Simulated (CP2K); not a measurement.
# BLYP-D3(BJ)/DZVP-MOLOPT-SR-GTH (core potential) run of SiHCl3 (SMILES Cl[SiH](Cl)Cl)

What is the vertical singlet–triplet gap of SiHCl3 at BLYP-D3(BJ)/DZVP-MOLOPT-SR-GTH (core potential)? 

The results are computed with CP2K 2026.2.

2 further runs of the same task are left out: 1 that didn't finish, 1 set aside as unsound or not needed.

**The experiment to reproduce.**

NIST CCCBDB quotes, for the gas: dipole moment 0.86 D.

The runs below are set against these values where they give the same quantity.

## 1. The molecule

SiHCl3: 5 atoms, total charge 0, spin state singlet. SMILES: `Cl[SiH](Cl)Cl`. Geometry: relaxed at PBE0-D4/def2-TZVP.

Bond lengths: Cl1–Si2 2.030 Å, Si2–Cl3 2.030 Å, Si2–Cl4 2.030 Å, Si2–H5 1.469 Å. Angles: Cl1–Si2–Cl3 109.5°, Cl1–Si2–Cl4 109.5°, Cl3–Si2–Cl4 109.5°, Cl1–Si2–H5 109.5°, Cl3–Si2–H5 109.4°, Cl4–Si2–H5 109.4°.

## 2. The energy at BLYP-D3(BJ)/DZVP-MOLOPT-SR-GTH (core potential)

Input file mol.inp:

```
&GLOBAL
  PROJECT mol
  RUN_TYPE ENERGY
  PRINT_LEVEL MEDIUM
&END GLOBAL

&FORCE_EVAL
  METHOD Quickstep
  &DFT
    BASIS_SET_FILE_NAME BASIS_MOLOPT
    POTENTIAL_FILE_NAME GTH_POTENTIALS
    CHARGE 0
    MULTIPLICITY 1
    &QS
      METHOD GPW
      EPS_DEFAULT 1.0E-10
    &END QS
    &MGRID
      CUTOFF 400
      REL_CUTOFF 50
      NGRIDS 4
    &END MGRID
    &POISSON
      PERIODIC NONE
      POISSON_SOLVER MULTIPOLE
    &END POISSON
    &SCF
      SCF_GUESS ATOMIC
      EPS_SCF 1.0E-06
      MAX_SCF 40
      &OT ON
        MINIMIZER DIIS
        PRECONDITIONER FULL_SINGLE_INVERSE
      &END OT
      &OUTER_SCF
        EPS_SCF 1.0E-06
        MAX_SCF 5
      &END OUTER_SCF
    &END SCF
    &XC
      &XC_FUNCTIONAL BLYP
      &END XC_FUNCTIONAL
      &VDW_POTENTIAL
        POTENTIAL_TYPE PAIR_POTENTIAL
        &PAIR_POTENTIAL
          TYPE DFTD3(BJ)
          PARAMETER_FILE_NAME dftd3.dat
          REFERENCE_FUNCTIONAL BLYP
          R_CUTOFF 15
        &END PAIR_POTENTIAL
      &END VDW_POTENTIAL
    &END XC
    &PRINT
      &MOMENTS
        PERIODIC F
        REFERENCE COM
        MAX_MOMENT 1
      &END MOMENTS
      &MO_CUBES
        NLUMO 1
        NHOMO -1
        WRITE_CUBE F
      &END MO_CUBES
      &HIRSHFELD OFF
      &END HIRSHFELD
    &END PRINT
  &END DFT
  &SUBSYS
    &CELL
      ABC [angstrom] 9.8 10.1 9.6
      PERIODIC NONE
    &END CELL
    &COORD
      Cl     1.690930    -0.571430     0.891880
      Si    -0.081300    -0.012690     0.075440
      Cl     0.017700     1.933700    -0.491290
      Cl    -0.476020    -1.170520    -1.544190
      H     -1.151310    -0.179060     1.068150
    &END COORD
    &TOPOLOGY
      &CENTER_COORDINATES
      &END CENTER_COORDINATES
    &END TOPOLOGY
    &KIND Cl
      BASIS_SET DZVP-MOLOPT-SR-GTH-q7
      POTENTIAL GTH-BLYP-q7
    &END KIND
    &KIND Si
      BASIS_SET DZVP-MOLOPT-SR-GTH-q4
      POTENTIAL GTH-BLYP-q4
    &END KIND
    &KIND H
      BASIS_SET DZVP-MOLOPT-SR-GTH-q1
      POTENTIAL GTH-BLYP-q1
    &END KIND
  &END SUBSYS
&END FORCE_EVAL
```

Started as:

```
OMP_NUM_THREADS=1 cp2k.psmp -i mol.inp -o mol.out
```

Standard output, cut to the lines that bear on the results:

```text
CP2K| version string:                                       CP2K version 2026.2
[...]
 GLOBAL| Method name                                                        CP2K
[...]
 GLOBAL| Run type                                                         ENERGY
[...]
 DFT| Spin restricted Kohn-Sham (RKS) calculation                            RKS
 DFT| Multiplicity                                                             1
[...]
 DFT| Charge                                                                   0
[...]
 FUNCTIONAL| BECKE88:
 FUNCTIONAL| LYP:
[...]
 QS| Method:                                                                 GPW
[...]
 QS| Density cutoff [a.u.]:                                                200.0
[...]
 QS| Relative density cutoff [a.u.]:                                        25.0
[...]
                             - Atoms:                                          5
[...]
                             - Spherical basis functions:                     57
[...]
 Number of electrons:                                                         26
[...]
     1 OT DIIS     0.80E-01    0.8     0.15069516       -48.4823002196 -4.85E+01
[...]
    22 OT DIIS     0.80E-01    0.8     0.00000064       -49.4380697251 -6.30E-11
  *** SCF run converged in    22 steps ***
[...]
  Overlap energy of the core charge distribution:               0.00000001728601
  Self energy of the core charge distribution:               -112.80976977910818
  Core Hamiltonian energy:                                     26.08320632140905
  Hartree energy:                                              47.51801052377207
  Exchange-correlation energy:                                -10.21442844670756
  Dispersion energy:                                           -0.01508836180103
  Total energy:                                               -49.43806972514965
[...]
                     Mulliken Population Analysis
 #  Atom  Element  Kind  Atomic population                           Net charge
       1     Cl       1          7.090109                             -0.090109
       2     Si       2          3.781539                              0.218461
       3     Cl       1          7.088941                             -0.088941
       4     Cl       1          7.090649                             -0.090649
       5     H        3          0.948762                              0.051238
 # Total charge                             26.000000                 -0.000000
[...]
  Dipole moment [Debye]
    X= -0.4810773E+00 Y= -0.5815776E-01 Z=  0.4512771E+00  Total=      0.6621697
[...]
 HOMO - LUMO gap [eV] :    6.706728
 ENERGY| Total FORCE_EVAL ( QS ) energy [hartree]            -49.438069725149646
[...]
```

It took 19 s on 1 thread of Arm Neoverse V1, shared host; peak memory 0.78 GiB.

## 3. The triplet

Input file calc.inp:

```
&GLOBAL
 PROJECT_NAME calc
 RUN_TYPE ENERGY
 PRINT_LEVEL MEDIUM
&END GLOBAL

&FORCE_EVAL
 METHOD QS
 &DFT
  BASIS_SET_FILE_NAME BASIS_MOLOPT
  POTENTIAL_FILE_NAME GTH_POTENTIALS
  CHARGE 0
  MULTIPLICITY 3
  UNRESTRICTED_KOHN_SHAM T
  # Quickstep
  &QS
   METHOD GPW
   EPS_DEFAULT 1.0E-10
  &END QS
  &MGRID
   CUTOFF 400
   REL_CUTOFF 50
   NGRIDS 4
  &END MGRID
  &POISSON
   PERIODIC NONE
   POISSON_SOLVER MULTIPOLE
  &END POISSON
  &SCF
   SCF_GUESS ATOMIC
   EPS_SCF 1.0E-06
   MAX_SCF 50
   &OT ON
    MINIMIZER CG
    PRECONDITIONER FULL_ALL
   &END OT
   &OUTER_SCF
    EPS_SCF 1.0E-06
    MAX_SCF 10
   &END OUTER_SCF
  &END SCF
  &XC
   &XC_FUNCTIONAL BLYP
   &END XC_FUNCTIONAL
   &VDW_POTENTIAL
    POTENTIAL_TYPE PAIR_POTENTIAL
    &PAIR_POTENTIAL
     TYPE DFTD3(BJ)
     PARAMETER_FILE_NAME dftd3.dat
     REFERENCE_FUNCTIONAL BLYP
     R_CUTOFF 15
    &END PAIR_POTENTIAL
   &END VDW_POTENTIAL
  &END XC
  # extra output
  &PRINT
   &MOMENTS
    PERIODIC F
    REFERENCE COM
    MAX_MOMENT 1
   &END MOMENTS
   &MO_CUBES
    NLUMO 1
    NHOMO -1
    WRITE_CUBE F
   &END MO_CUBES
   &HIRSHFELD OFF
   &END HIRSHFELD
  &END PRINT
 &END DFT
 # structure
 &SUBSYS
  # box in angstrom
  &CELL
   ABC [angstrom] 9.8 10.1 9.6
   PERIODIC NONE
  &END CELL
  &COORD
   Cl     1.690930    -0.571430     0.891880
   Si    -0.081300    -0.012690     0.075440
   Cl     0.017700     1.933700    -0.491290
   Cl    -0.476020    -1.170520    -1.544190
   H     -1.151310    -0.179060     1.068150
  &END COORD
  &TOPOLOGY
   &CENTER_COORDINATES
   &END CENTER_COORDINATES
  &END TOPOLOGY
  &KIND Cl
   BASIS_SET DZVP-MOLOPT-SR-GTH-q7
   POTENTIAL GTH-BLYP-q7
  &END KIND
  &KIND Si
   BASIS_SET DZVP-MOLOPT-SR-GTH-q4
   POTENTIAL GTH-BLYP-q4
  &END KIND
  &KIND H
   BASIS_SET DZVP-MOLOPT-SR-GTH-q1
   POTENTIAL GTH-BLYP-q1
  &END KIND
 &END SUBSYS
&END FORCE_EVAL
```

Started as:

```
OMP_NUM_THREADS=1 cp2k.psmp calc.inp > calc.out
```

Standard output, cut to the lines that bear on the results:

```text
CP2K| version string:                                       CP2K version 2026.2
[...]
 GLOBAL| Method name                                                        CP2K
[...]
 GLOBAL| Run type                                                         ENERGY
[...]
 DFT| Spin unrestricted (spin-polarized) Kohn-Sham calculation               UKS
 DFT| Multiplicity                                                             3
[...]
 DFT| Charge                                                                   0
[...]
 FUNCTIONAL| BECKE88:
 FUNCTIONAL| LYP:
[...]
 QS| Method:                                                                 GPW
[...]
 QS| Density cutoff [a.u.]:                                                200.0
[...]
 QS| Relative density cutoff [a.u.]:                                        25.0
[...]
                             - Atoms:                                          5
[...]
                             - Spherical basis functions:                     57
[...]
 Number of electrons:                                                         14
[...]
     1 OT CG       0.15E+00    1.5     0.07765159       -48.1517480865 -4.82E+01
[...]
    17 OT CG       0.34E+00    1.6     0.00000089       -49.1934646028 -4.22E-10
  *** SCF run converged in    17 steps ***
[...]
  Overlap energy of the core charge distribution:               0.00000001728601
  Self energy of the core charge distribution:               -112.80976977910818
  Core Hamiltonian energy:                                     26.46395496072789
  Hartree energy:                                              47.38156713606006
  Exchange-correlation energy:                                -10.21412857594406
  Dispersion energy:                                           -0.01508836180103
  Total energy:                                               -49.19346460277931
[...]
  Dipole moment [Debye]
    X= -0.1519053E+00 Y= -0.2047615E-01 Z=  0.1418600E+00  Total=      0.2088510
[...]
 HOMO - LUMO gap [eV] :    0.138596
 ENERGY| Total FORCE_EVAL ( QS ) energy [hartree]            -49.193464602779315
[...]
```

Run time: 2.8 min. Hardware: 1 thread of Arm Neoverse V1, shared host; peak memory 0.99 GiB.

## 4. What came out

At BLYP-D3(BJ)/DZVP-MOLOPT-SR-GTH (core potential):

| quantity | value |
| --- | --- |
| singlet: total energy | -49.43807 Eh |
| singlet: dipole moment | 0.66 D |
| singlet: HOMO energy | -7.64 eV |
| singlet: LUMO energy | -0.93 eV |
| singlet: HOMO–LUMO gap | 6.71 eV |
| singlet: dispersion energy | -39.61 kJ/mol |
| triplet: total energy | -49.19346 Eh |
| triplet: dipole moment | 0.21 D |
| triplet: HOMO energy (highest over α and β) | -0.96 eV |
| triplet: dispersion energy | -39.61 kJ/mol |
| triplet: ⟨S²⟩ | 2.003 |
| vertical energy of the triplet above the singlet | 6.656 eV |

In words: At this shape the triplet lies 6.66 eV (642 kJ/mol) above the singlet. At BLYP-D3(BJ)/DZVP-MOLOPT-SR-GTH: The measured dipole moment is 0.86 D (NIST CCCBDB); the computed value is 0.20 D (23 %) too low.
